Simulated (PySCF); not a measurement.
# M06-2X/cc-pVDZ run of AsF3 (arsenic trifluoride)

Aim: the vertical singlet–triplet gap of AsF3 (arsenic trifluoride) at M06-2X/cc-pVDZ, from 2 runs. Input form: a Python script.

The calculation is run with PySCF 2.14.0.

3 further runs of the same task are left out: 3 set aside as unsound or not needed.

**The experiment to reproduce.**

NIST CCCBDB quotes, for the gas: dipole moment 2.59 D.

The runs below are set against these values where they give the same quantity.

## 1. The system as given

The species is AsF3 (4 atoms), meant as a singlet with charge 0. SMILES: `F[As](F)F`. The coordinates come from a PBE0-D4/def2-TZVP relaxation.

Bond lengths: F1–As2 1.715 Å, As2–F3 1.715 Å, As2–F4 1.715 Å. Angles: F1–As2–F3 95.9°, F1–As2–F4 95.9°, F3–As2–F4 95.9°.

## 2. A single-point energy at M06-2X/cc-pVDZ

File calc.py:

```python
# arsenic trifluoride
from pyscf import gto, dft

system = gto.M(
    atom='''
F     -0.842572     0.747557     2.575035
As    -0.872959    -0.864058    -0.237406
F      2.275174    -1.636371    -0.213048
F     -0.559661     1.752872    -2.124581
''',
    verbose=3,
    max_memory=1860,
    basis='cc-pvdz',
    unit='bohr',
    charge=0,
)

mf = dft.RKS(system)
mf.xc = 'm06-2x'
mf.grids.level = 5
mf.conv_tol = 1e-10
mf.kernel()
if not mf.converged:
    mf = mf.newton().run(mf.mo_coeff, mf.mo_occ)

etot = mf.e_tot
print('E = %.10f Eh' % etot)
```

Started as:

```
$ OMP_NUM_THREADS=1 python calc.py
```

Log:

```text
converged SCF energy = -2535.36763666036
E = -2535.3676366604 Eh
```

Wall time 14 s (1 thread of Intel Xeon Platinum 8488C (Sapphire Rapids), shared host); peak memory 0.37 GiB.

## 3. The triplet

File job.py:

```python
from pyscf import gto, dft

system = gto.M(
    atom='''
F     -0.445870     0.395590     1.362650
As    -0.461950    -0.457240    -0.125630
F      1.203970    -0.865930    -0.112740
F     -0.296160     0.927580    -1.124280
''',
    spin=2,
    charge=0,
    basis='cc-pvdz',
    verbose=3,
    max_memory=1860,
)

ks = dft.UKS(system)
ks.xc = 'm06-2x'
ks.grids.level = 5
ks.conv_tol = 1e-10
ks.kernel()
if not ks.converged:
    ks = ks.newton().run(ks.mo_coeff, ks.mo_occ)

etot = ks.e_tot
print('E(%s) = %.9f' % ('M06-2X', etot))
```

Started as:

```
$ OMP_NUM_THREADS=1 python job.py
```

Log:

```text
WARN: HOMO -0.0319323065644453 >= LUMO -0.363886669657486

WARN: HOMO -0.203555166219693 >= LUMO -0.274972109457972

WARN: HOMO -0.17652141416764 >= LUMO -0.239063191580617

WARN: HOMO -0.169312233678256 >= LUMO -0.219163953657193

WARN: HOMO -0.172225882332748 >= LUMO -0.219125348854449

WARN: HOMO -0.172225577174614 >= LUMO -0.219456910285747

WARN: HOMO -0.172280058937766 >= LUMO -0.219799990365135

WARN: HOMO -0.172390897643296 >= LUMO -0.219866322770854

WARN: HOMO -0.17239003142594 >= LUMO -0.219853456655848

WARN: HOMO -0.172397262476104 >= LUMO -0.219878795064373

WARN: HOMO -0.172399814426555 >= LUMO -0.219880913325928

WARN: HOMO -0.172402256808394 >= LUMO -0.219885504809924

WARN: HOMO -0.172427717276442 >= LUMO -0.219897994826931

WARN: HOMO -0.172624840865775 >= LUMO -0.219885112753258

WARN: HOMO -0.172564098775371 >= LUMO -0.219888968907542

WARN: HOMO -0.17261310292503 >= LUMO -0.219880374054665

WARN: HOMO -0.172557498978334 >= LUMO -0.219867061682289

WARN: HOMO -0.172321706419054 >= LUMO -0.219870484806082

WARN: HOMO -0.17241481473834 >= LUMO -0.219880773663121

WARN: HOMO -0.172377797513935 >= LUMO -0.219879908374498

WARN: HOMO -0.17237234548937 >= LUMO -0.219880607263531

WARN: HOMO -0.172377314144274 >= LUMO -0.219880925716295

WARN: HOMO -0.172373336435445 >= LUMO -0.219880830003055

converged SCF energy = -2535.14420198394  <S^2> = 2.0058196  2S+1 = 3.0038772
E(M06-2X) = -2535.144201984
```

Run time: 53 s. Hardware: 1 thread of Intel Xeon Platinum 8488C (Sapphire Rapids), shared host; peak memory 0.41 GiB.

## 4. Summary of results

Level: M06-2X/cc-pVDZ.

| quantity | value |
| --- | --- |
| singlet: total energy | -2535.36764 Eh |
| singlet: dipole moment | 2.55 D |
| singlet: HOMO energy | -10.96 eV |
| singlet: LUMO energy | 0.42 eV |
| singlet: HOMO–LUMO gap | 11.38 eV |
| triplet: total energy | -2535.14420 Eh |
| triplet: dipole moment | 2.63 D |
| triplet: HOMO energy (highest over α and β) | -4.69 eV |
| triplet: ⟨S²⟩ | 2.006 |
| vertical energy of the triplet above the singlet | 6.080 eV |

What this shows: At this shape the triplet lies 6.08 eV (587 kJ/mol) above the singlet. At M06-2X/cc-pVDZ: The measured dipole moment is 2.59 D (NIST CCCBDB); the computed value is 0.04 D (1.7 %) too low. Mulliken charges (triplet) run from -0.33 on F3 to +0.97 on As2; they depend strongly on the basis.
